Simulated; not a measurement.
# TiHC: one candidate of a structure search, part 2 of 3

Where does this trial cell of TiHC go when cell and atoms are let free?

DFT PBE, scalar-relativistic, plane waves, PAW.

## (3) A loose first relaxation

Input file input.yaml:

```yaml
crystal:
  lattice:
    - [2.85232124, 0.0, 0.0]
    - [-1.42616062, 2.47018254, 0.0]
    - [0.0, 0.0, 17.0]
  atoms:
    - { symbol: Ti, position: [0.0, 0.0, 0.48411765] }
    - { symbol: H, position: [0.66666667, 0.33333333, 0.42890412] }
    - { symbol: C, position: [0.33333333, 0.66666667, 0.57109588] }
  periodic: [true, true, false]
basis:
  ecutwfc: 420
kpoints:
  mp_grid: { grid: [6, 6, 1] }
hamiltonian:
  xc: pbe
scf:
  occupations: { method: gaussian, width: 0.1 }
  lower_state_search: "off"
output:
  forces: true
  stress: true
  eigenvalues: true
relax:
  adjacent_minimum: "off"
  f_tol: 0.04
  max_steps: 70
  cell: { stress_2d_tol: 0.16 }
```

Started as:

```sh
$ dft run input.yaml --threads 1 --pin off --max-ram 2048MiB --backend cpu --events-out ev --progress --plain --runs-dir out
```

The log of the run:

```text
Warning: crystal.periodic: the lattice vector that does not repeat stood 0.000° off the slab's normal, 17.000 Å along it as the deck builds it. The run solves the slab on a vector along the normal, 28.635 Å long, with every atom where it was (on the deck's vector they left 14.58 Å outside them, and the widest stretch free of ions among them is 1.48 Å). A fractional position that the run reports is one of the run's cell, which starts as this one, and not of the deck's: it goes into a deck with that cell's vectors. The slab on that cell runs as it stands in a deck that lists each atom with its symbol and moment, types crystal.periodic and leaves out crystal.checkpoint, crystal.saddle_side, crystal.structure_sha256, crystal.space_group, crystal.setting, crystal.reduce_to_primitive, crystal.supercell, crystal.defects and each atom's wyckoff. Where those keys changed the vectors of the plane, lay the indices of each lattice_plane and lattice_line anew on these rows. Along the normal they count this vector already. An outside_sphere can name other atoms there (type this run's as sites). In the order of the run's atom list the slab is: crystal.lattice: [[2.85232124, 0.0, 0.0], [-1.42616062, 2.47018254, 0.0], [0.0, -0.0, 28.634519840000003]]; position: [0.0, 0.0, 0.2874153328215892]; position: [0.66666667, 0.33333333000000004, 0.2546356663475311]; position: [0.33333333000000004, 0.6666666700000001, 0.3390533528848584];
Warning: the atoms were moved onto the symmetric positions of the space group found under crystal.symmetry.tolerance 1.0e-5 (fractional; no operation is sought that the atoms, as they stand in a round, miss by more than twice it, and no atom is moved by as much as it), and the run uses the moved positions. Before a round's move an operation carried an atom to 2.85e-8 Å from where it should land, the largest such distance. Atom 1 (counting from 0) moved farthest, by 1.65e-8 Å; the longest move in fractions of the cell, of whichever atom, is 4.7e-4 of the tolerance, in 1 round. To run the atoms as typed, lower crystal.symmetry.tolerance until the operations that they miss are no longer found, or set crystal.symmetry.detect: false (a key that needs symmetry detection or time reversal refuses this as the deck is read). The cell that the run holds for the slab and the positions used, fractions of it, in the order of the run's atom list, to be typed as slab_cell_height_set says: crystal.lattice: [[2.8523211744165144, 0.0, 0.0], [-1.4261605872082572, 2.470182596796966, 0.0], [0.0, 0.0, 28.634519840000003]]; position: [0.0, 0.0, 0.2874153328215892]; position: [0.6666666666666666, 0.33333333333333337, 0.2546356663475311]; position: [0.33333333333333337, 0.6666666666666667, 0.3390533528848584]; The lattice was moved too: crystal.lattice misses the space group found at crystal.symmetry.tolerance 1.0e-5 in a digit that the deck types, which is why this is a warning: making the lattice exact moves one of its numbers by a whole unit of that number's last typed decimal, or more. The operation that it misses by the most changes a squared length by the fraction 7.97e-8. The run uses the lattice that is a stretch of the typed one, with no rotation, onto the one that keeps every operation to a double's rounding (on a very oblique basis the stretch itself rounds by more); the deck's lattice vector that moved farthest moved by 6.56e-8 Å. To run the lattice as typed, set crystal.symmetry.tolerance under 7.96e-8, the least fraction by which an operation that the lattice misses changes a squared length (the same key also sets how far an atom may lie from its image, so lowering it can lose operations that the atoms keep only within it), or set crystal.symmetry.detect: false, as for the atoms. crystal.lattice made exact, in Å and degrees: [[2.8523211744165144, 0.0, 0.0], [-1.4261605872082572, 2.470182596796966, 0.0], [0.0, 0.0, 28.634519840000003]]. It is of the cell that the run set for the slab: pasted over the deck's crystal.lattice together with the atoms' positions on it (this notice's atoms.positions_frac where the atoms moved, else slab_cell_height_set's deck.positions_frac) it runs the same cell (given as lengths and angles, that cell in the form's own orientation, a rigid turn of the misfit's size from the one run here, for which a checkpoint.post_process_only pass over this run's state can be refused: where this run relaxes nothing, give such a pass this deck's own crystal.lattice, as typed; behind a relaxation, as crystal.lattice, the state's own cell, identity.cell in its checkpoint.json), and a matrix so pasted ends this notice, except on a very skew basis of the lattice, where the rounding of the pasted numbers themselves can read as a misfit: the cell is then moved again, and that move is told again. The lattice as run is in this notice's lattice.as_run_ang field (Run.prep()["deck_notices"] in Python, the deck_notice line of an events file, deck_notices of dft run --dry-run=json, or deck_notices in record.json in the deck's checkpoint.write directory).
Warning: RAYON_NUM_THREADS=1 ignored (pool sized by the plan → 1); use --threads N
crystal.periodic: the lattice vector that does not repeat stood 0.000° off the slab's normal, 17.000 Å along it as the deck builds it. The run solves the slab on a vector along the normal, 28.635 Å long, with every atom where it was (on the deck's vector they left 14.58 Å outside them, and the widest stretch free of ions among them is 1.48 Å). A fractional position that the run reports is one of the run's cell, which starts as this one, and not of the deck's: it goes into a deck with that cell's vectors. The slab on that cell runs as it stands in a deck that lists each atom with its symbol and moment, types crystal.periodic and leaves out crystal.checkpoint, crystal.saddle_side, crystal.structure_sha256, crystal.space_group, crystal.setting, crystal.reduce_to_primitive, crystal.supercell, crystal.defects and each atom's wyckoff. Where those keys changed the vectors of the plane, lay the indices of each lattice_plane and lattice_line anew on these rows. Along the normal they count this vector already. An outside_sphere can name other atoms there (type this run's as sites). In the order of the run's atom list the slab is: crystal.lattice: [[2.85232124, 0.0, 0.0], [-1.42616062, 2.47018254, 0.0], [0.0, -0.0, 28.634519840000003]]; position: [0.0, 0.0, 0.2874153328215892]; position: [0.66666667, 0.33333333000000004, 0.2546356663475311]; position: [0.33333333000000004, 0.6666666700000001, 0.3390533528848584];
Engine: dft, aarch64-unknown-linux-gnu
Pseudopotentials: kind: paw
Pseudopotential: Ti, paw, valence charge 12, recommended cutoff 420 eV (normal), Ti.paw
Pseudopotential: H, paw, valence charge 1, recommended cutoff 420 eV (normal), H.paw
Pseudopotential: C, paw, valence charge 4, recommended cutoff 420 eV (normal), C.paw
Functional definition: PBE
  parameter kappa = 0.804
  parameter beta = 0.06672455060314922
  exchange = pbe_x(kappa = kappa, mu = beta*pi^2/3)
  correlation = pbe_c(beta = beta)
Crystal: 3 atoms, lattice volume = 201.752 Å³
Basis set: ecut = 420 eV, 3959 PW (Γ), exchange–correlation on 40×40×384 points (8 copies of the dense FFT grid, shifted against one another)
Bands: 13, of which v1, the nominal top of the filled ones, is band 9 counted from 1 (8 counted from 0)
Symmetry: 6 space group operations
Space group: P3m1 (ITA 156), of the structure as read, at distance tolerance 5.9e-5 Å
k-points: 7 of 36 (time reversal used)
Non-local potential: Ti, projectors of the file, l = 0: 3, l = 1: 2, l = 2: 3, l = 3: 1
Non-local potential: H, projectors of the file, l = 0: 2, l = 1: 1
Non-local potential: C, projectors of the file, l = 0: 2, l = 1: 2, l = 2: 1
PAW form: soft (Blöchl's): semilocal exchange-correlation on the pseudo side does not see the compensation charge
PAW one-centre angular grid: Ti, 590 points (default); XC on 64 Gauss nodes
PAW one-centre angular grid: H, 110 points (default); XC on 64 Gauss nodes
PAW one-centre angular grid: C, 110 points (default); XC on 64 Gauss nodes
Initial density: superposition of atomic densities (neutral atoms: chi_scale 0, normalization atom), corrected by the library's trained network
Initial wavefunctions: pseudopotential atomic-orbital guess
Functional: x = pbe(κ = 0.804, μ = 0.2195149727645171), c = pbe(β = 0.06672455060314922)
SCF iter   1: F=—  HF=-2763.281593 eV  |F-HF|=—  |Δ(HF+E_count)|=         —  Δρ=1.01e-2  dr2=1.05e0  ethr=1.77e-3  ⟨swp⟩=9.4  Hψ=751  notcnv=0
preconditioner: auto → LDOS  [insulator: Δε(μ)=0.139 eV  Ē_g=6.165 eV  σ=0.100 eV  W_gap=0.66  n_scr=16 (ndim 8)  ℏωp=7.8 eV  f_vac=0.797  D(μ)=2.28/eV (n_scr^D=12)  ε∞_Penn≈2.6  β→1.0]
SCF iter   2: F=—  HF=-2763.269303 eV  |F-HF|=—  |Δ(HF+E_count)|=   1.23e-2  Δρ=1.04e-2  dr2=7.65e-1  ethr=1.77e-3  ⟨swp⟩=2.4  Hψ=192  notcnv=0
SCF iter   3: F=—  HF=-2763.233482 eV  |F-HF|=—  |Δ(HF+E_count)|=   3.58e-2  Δρ=1.66e-3  dr2=1.40e-2  ethr=1.77e-3  ⟨swp⟩=2.1  Hψ=120  notcnv=0
SCF iter   4: F=—  HF=-2763.234985 eV  |F-HF|=—  |Δ(HF+E_count)|=   1.50e-3  Δρ=7.21e-4  dr2=6.39e-3  ethr=8.25e-5  ⟨swp⟩=2.9  Hψ=156  notcnv=0
SCF iter   5: F=—  HF=-2763.234794 eV  |F-HF|=—  |Δ(HF+E_count)|=   1.91e-4  Δρ=2.70e-4  dr2=9.10e-4  ethr=3.76e-5  ⟨swp⟩=1.3  Hψ=109  notcnv=0
SCF iter   6: F=—  HF=-2763.234790 eV  |F-HF|=—  |Δ(HF+E_count)|=   3.68e-6  Δρ=5.91e-5  dr2=1.34e-5  ethr=5.35e-6  ⟨swp⟩=2.1  Hψ=116  notcnv=0
SCF iter   7: F=—  HF=-2763.234871 eV  |F-HF|=—  |Δ(HF+E_count)|=   8.10e-5  Δρ=1.95e-5  dr2=8.53e-7  ethr=7.91e-8  ⟨swp⟩=3.3  Hψ=199  notcnv=0
SCF iter   8: F=-2763.234872 eV  HF=-2763.234872 eV  |F-HF|=3.25e-8  |Δ(HF+E_count)|=   4.38e-7  Δρ=7.20e-6  dr2=9.47e-8  ethr=5.88e-10  ⟨swp⟩=11.9  Hψ=598  notcnv=0
SCF 1 converged in 8 iterations: F = -2763.234872 eV  dr2 = 9.47e-8
relax step   1: F+E_penalty+E_count = -2763.23487178 eV  Δ(F+E_penalty+E_count) = +0.000e0 eV  max|allowed force component| = 3.653e0 eV/Å  Δτ_max = 0.0000 Å  P = +2.303 N/m  Ω = 201.752 Å³  fix = [c, alpha, beta]  reactions: c +0.000 N/m  (8 SCF iters, dr2 threshold 1.00e-7 eV, accepted)
[... from here on, the SCF cycles and remarks between the steps are left out ...]
relax step   2: F+E_penalty+E_count = -2763.94736100 eV  Δ(F+E_penalty+E_count) = -7.125e-1 eV  max|allowed force component| = 1.420e0 eV/Å  Δτ_max = 0.1843 Å  P = -0.231 N/m  Ω = 220.939 Å³  energy of the carried Pulay correction = -4.107e-3 eV  fix = [c, alpha, beta]  reactions: c -0.000 N/m  (10 SCF iters, dr2 threshold 3.00e-7 eV, accepted)
relax step   3: F+E_penalty+E_count = -2764.24814031 eV  Δ(F+E_penalty+E_count) = -3.008e-1 eV  max|allowed force component| = 9.013e-1 eV/Å  Δτ_max = 0.1940 Å  P = +2.624 N/m  Ω = 231.375 Å³  energy of the carried Pulay correction = -6.189e-3 eV  fix = [c, alpha, beta]  reactions: c +0.000 N/m  (10 SCF iters, dr2 threshold 3.00e-7 eV, accepted)
relax step   4: F+E_penalty+E_count = -2764.35254839 eV  Δ(F+E_penalty+E_count) = -1.044e-1 eV  max|allowed force component| = 5.390e-1 eV/Å  Δτ_max = 0.1848 Å  P = +2.106 N/m  Ω = 252.485 Å³  energy of the carried Pulay correction = -1.011e-2 eV  fix = [c, alpha, beta]  reactions: c +0.000 N/m  (11 SCF iters, dr2 threshold 3.00e-7 eV, accepted)
relax step   5: F+E_penalty+E_count = -2764.37416145 eV  Δ(F+E_penalty+E_count) = -2.161e-2 eV  max|allowed force component| = 8.664e-2 eV/Å  Δτ_max = 0.0512 Å  P = +0.749 N/m  Ω = 252.079 Å³  energy of the carried Pulay correction = -1.004e-2 eV  fix = [c, alpha, beta]  reactions: c +0.000 N/m  (10 SCF iters, dr2 threshold 3.00e-7 eV, accepted)
relax step   6: F+E_penalty+E_count = -2764.37578429 eV  Δ(F+E_penalty+E_count) = -1.623e-3 eV  max|allowed force component| = 3.043e-2 eV/Å  Δτ_max = 0.0157 Å  P = -0.073 N/m  Ω = 254.257 Å³  energy of the carried Pulay correction = -1.042e-2 eV  fix = [c, alpha, beta]  reactions: c -0.000 N/m  (8 SCF iters, dr2 threshold 3.00e-7 eV, accepted)
relax step   7: F+E_penalty+E_count = -2764.42052560 eV  Δ(F+E_penalty+E_count) = -4.474e-2 eV  max|allowed force component| = 2.420e-2 eV/Å  Δτ_max = 0.0000 Å  P = +0.792 N/m  Ω = 254.257 Å³  fix = [c, alpha, beta]  reactions: c +0.000 N/m  stress off target by 7.92e-1 N/m on what of the cell is left free  SCF on the basis re-selected at this cell (its energy is not comparable with the rows above)  (11 SCF iters)
relax step   8: F+E_penalty+E_count = -2764.42386782 eV  Δ(F+E_penalty+E_count) = -3.342e-3 eV  max|allowed force component| = 4.884e-2 eV/Å  Δτ_max = 0.0210 Å  P = +0.257 N/m  Ω = 257.886 Å³  energy of the carried Pulay correction = -6.824e-4 eV  fix = [c, alpha, beta]  reactions: c +0.000 N/m  (9 SCF iters, dr2 threshold 3.00e-7 eV, accepted)
relax step   9: F+E_penalty+E_count = -2764.42358770 eV  Δ(F+E_penalty+E_count) = +2.801e-4 eV  max|allowed force component| = 8.963e-2 eV/Å  Δτ_max = 0.0189 Å  P = -0.115 N/m  Ω = 259.410 Å³  energy of the carried Pulay correction = -9.916e-4 eV  fix = [c, alpha, beta]  reactions: c -0.000 N/m  (8 SCF iters, dr2 threshold 1.49e-7 eV, accepted)
relax step  10: F+E_penalty+E_count = -2764.42408054 eV  Δ(F+E_penalty+E_count) = -4.928e-4 eV  max|allowed force component| = 2.604e-3 eV/Å  Δτ_max = 0.0074 Å  P = +0.003 N/m  Ω = 259.307 Å³  energy of the carried Pulay correction = -9.703e-4 eV  fix = [c, alpha, beta]  reactions: c +0.000 N/m  (7 SCF iters, dr2 threshold 3.00e-7 eV, accepted)
relax step  11: F+E_penalty+E_count = -2764.42499577 eV  Δ(F+E_penalty+E_count) = -9.152e-4 eV  max|allowed force component| = 2.545e-3 eV/Å  Δτ_max = 0.0000 Å  P = +0.005 N/m  Ω = 259.307 Å³  fix = [c, alpha, beta]  reactions: c +0.000 N/m  stress off target by 4.71e-3 N/m on what of the cell is left free  SCF on the basis re-selected at this cell (its energy is not comparable with the rows above)  (7 SCF iters)
basis re-selected at this cell: Δ(F+E_penalty+E_count) = -9.152e-4 eV, ΔP = +0.002 N/m vs the last step (what re-selecting the basis moved, of the pressure what is left beyond the Pulay correction that the steps carried, after the strain that the cell walked since its last selection, with what the two solves' SCF thresholds leave and, on support functions, any second-order correction that the steps lacked; it is no measure of the basis error at this ecutwfc). This SCF's stress stands 4.71e-3 N/m from its target on what of the cell is left free (relax.cell.stress_2d_tol is 1.60e-1 N/m) and its largest allowed force component is 2.54e-3 eV/Å (relax.f_tol is 4.00e-2 eV/Å): within both
SCF converged after 7 iterations
Free energy (F): -2764.424996 eV
Harris-Foulkes:  -2764.424996 eV  (|F-HF|=3.55e-9)
Internal energy: -2764.396877 eV  (E = F + TS)
E sigma→0 (E₀):  -2764.410937 eV
Entropy (-TS):   -0.028118 eV (-9.373 meV/atom)
Fermi energy:    -5.588530 eV
--- Per-component energies (eV) ---
  E_band       = -432.524692
  E_kinetic    = 371.126784
  E_local      = -19675.407818  (includes V_loc(G=0)·N_el)
  E_nonlocal   = 36.097066
  E_hartree    = 9601.593538
  E_xc         = -152.920801
  E_vxc        = -190.852540  (∫ρ·V_xc dr)
  E_paw        = -1146.231834  (= ΣΔE_a)
  E_vpaw       = -176.674485  (= ΣTr[D̂ρ^β])
  E_aug_tail   = -0.001021  (compensation charges beyond the density's cutoff)
  E_ewald      = 8201.347209
  E_smearing   = -0.028118  (= −TS)
  E_closure    = 0.000000  (closes the sum)
  Σ components = -2764.424996   (vs F -2764.424996, Δ=0.00e0)
--- Forces (eV/Å), atoms counted from 1 ---
  atom   1  Ti     0.00000000    -0.00000000     0.00254555
  atom   2  H     -0.00000000     0.00000000    -0.00036529
  atom   3  C     -0.00000000     0.00000000    -0.00217715
  max |Σ_I F_I| component: 3.11e-6 eV/Å
--- 2D stress c σ (N/m, compression-positive) ---
        0.004709       0.000000      -0.000000
        0.000000       0.004709       0.000000
       -0.000000       0.000000       0.000000
  P = ½ c Tr σ = 0.0047 N/m
--- Band table (eV; the first three rows and the last of 7) ---
  k-point 0: bands = ["-61.6963", "-38.1199", "-37.8244", "-37.8244", "-15.3811", "-9.2075", "-7.5105", "-7.5105", "-6.4797", "-3.1297", "-3.1297", "-1.0964", "-0.7845"]
  k-point 1: bands = ["-61.6896", "-38.1120", "-37.8898", "-37.8399", "-14.9950", "-9.4360", "-7.5675", "-7.1941", "-5.9843", "-3.3161", "-3.2065", "-1.0204", "-0.3847"]
  k-point 2: bands = ["-61.6762", "-38.0960", "-38.0185", "-37.8706", "-14.2103", "-9.5802", "-7.5125", "-6.5368", "-5.3774", "-3.6527", "-3.0863", "-1.1512", "-0.2194"]
  k-point 6: bands = ["-61.6661", "-38.0833", "-38.0231", "-37.9862", "-13.6791", "-8.6657", "-7.2875", "-6.5575", "-6.1528", "-3.4038", "-2.8879", "-2.2310", "-0.2385"]
--- Relaxed structure (9 steps of the walk, 9 accepted, 2 SCFs on fresh bases) ---
  F+E_penalty+E_count = -2764.42499577 eV   max|allowed force component| = 2.545e-3 eV/Å   (the final SCF, on the basis selected at the relaxed cell)
  cell:  # Å, volume = 259.3069 Å³
    - [3.2336782137395326, -2.4976707103234733e-34, 1.0598563584612465e-83]
    - [-1.6168391068697663, 2.800447480762721, -1.649471333670906e-83]
    - [1.0639923090048568e-82, -1.2977818202235277e-82, 28.634519840000003]
  atoms:
    - { symbol: Ti, position: [7.985067725954203e-18, -2.0076530428267586e-33, 0.2981618603169231] }
    - { symbol: H, position: [0.6666666666666667, 0.3333333333333334, 0.26257759124502406] }
    - { symbol: C, position: [0.3333333333333334, 0.6666666666666669, 0.3203649004920316] }
```

Run time: 41 s. Hardware: 1 thread of Arm Neoverse V1, shared host; peak memory 0.4 GiB.

The steps of the relaxation:

```
step  energy from step 1 (eV/cell)  largest force component (eV/Å)  area (Å²)
   1                        0.0000                          3.6527      7.046
   2                       -0.7125                          1.4196      7.716
   3                       -1.0133                          0.9013      8.080
   4                       -1.1177                          0.5390      8.817
   5                       -1.1393                          0.0866      8.803
   6                       -1.1409                          0.0304      8.879
   7                       -1.1857                          0.0242      8.879
   8                       -1.1890                          0.0488      9.006
   9                       -1.1887                          0.0896      9.059
  10                       -1.1892                          0.0026      9.056
  11                       -1.1901                          0.0025      9.056
```

Step 1 is the start. The plane-wave basis is chosen anew at steps 7, 11, where the geometry repeats and the energy can jump. The program itself set the box along c to 28.6 Å, to cut off the images.

```csv
,before,after
a (Å),2.852,3.234
b (Å),2.852,3.234
γ (°),120.0,120.0
area (Å²/atom),2.35,3.02
thickness between outermost nuclei (Å),2.42,1.65
shortest distance (Å),1.896,1.972
layer group,p3m1 (No. 69),p3m1 (No. 69)
```

## (4) Spin check on a coarse mesh

Input file input.yaml:

```yaml
crystal:
  lattice:
    - [3.2336782137, 0.0, 0.0]
    - [-1.6168391069, 2.8004474808, 0.0]
    - [0.0, 0.0, 28.63451984]
  atoms:
    - { symbol: Ti, position: [0.0, 0.0, 0.2981618603], spin: 1.0 }
    - { symbol: H, position: [0.6666666667, 0.3333333333, 0.2625775912] }
    - { symbol: C, position: [0.3333333333, 0.6666666667, 0.3203649005] }
  periodic: [true, true, false]
basis:
  ecutwfc: 420
kpoints:
  mp_grid: { grid: [6, 6, 1] }
hamiltonian:
  xc: pbe
scf:
  occupations: { method: gaussian, width: 0.1 }
  lower_state_search: "off"
output:
  forces: true
  stress: true
  eigenvalues: true
  populations: true
magnetization:
  spin_polarized: true
```

Started as:

```sh
$ dft run input.yaml --threads 1 --pin off --max-ram 2048MiB --backend cpu --events-out ev --progress --plain --runs-dir out
```

The log of the run, cut to the lines that bear on the results:

```text
[...]
SCF converged after 16 iterations
Magnetization: 0.4980 μB (8.7490 up, 8.2510 down)
Absolute magnetization: 0.5101 μB (∫|ρ↑−ρ↓|, with the PAW one-centre terms)
Spin contamination: 0.0026 ħ² per cell (⟨S²⟩ above its minimum at these occupations)
Per-site moments (μB) at R_I (Å): [(0.033059085903829596, 0.8135527078230469), (0.05624879473137043, 0.8773550004937586), (0.22770244143651355, 0.8135527078230469)]
[...]
  P = ½ c Tr σ = 0.0151 N/m
--- Band table (eV; the first three rows and the last of 14) ---
  k-point 0 ↑: bands = ["-61.7182", "-38.1625", "-37.8360", "-37.8360", "-15.5462", "-9.3417", "-7.6263", "-7.6263", "-6.6139", "-3.1487", "-3.1487", "-1.1775", "-0.8372"]
[...]
--- Löwdin populations: 3 sites ---
  site symbol       q [e]    m [muB]
     0     Ti     11.1017     0.0526
     1      H      1.2439     0.0841
     2      C      4.6041     0.3588
  spilling = 0.002960 (of n_electrons = 17.000000)
```

Run time: 12 s. Hardware: 1 thread of Arm Neoverse V1, shared host; peak memory 0.42 GiB.

By site:

```csv
atom,moment in the atom's sphere (μB),Löwdin electrons
Ti1,0.03,11.10
H2,0.06,1.24
C3,0.23,4.60
```

The same cell is solved with trial moments on Ti. The largest site moment that stays is 0.23 μB and the cell's total 0.50 μB. The workflow keeps spin only above 0.25 μB on a site, so the next run goes without spin, although a moment survived, so a magnetic state may lie a little lower.

[end of part 2 of 3]
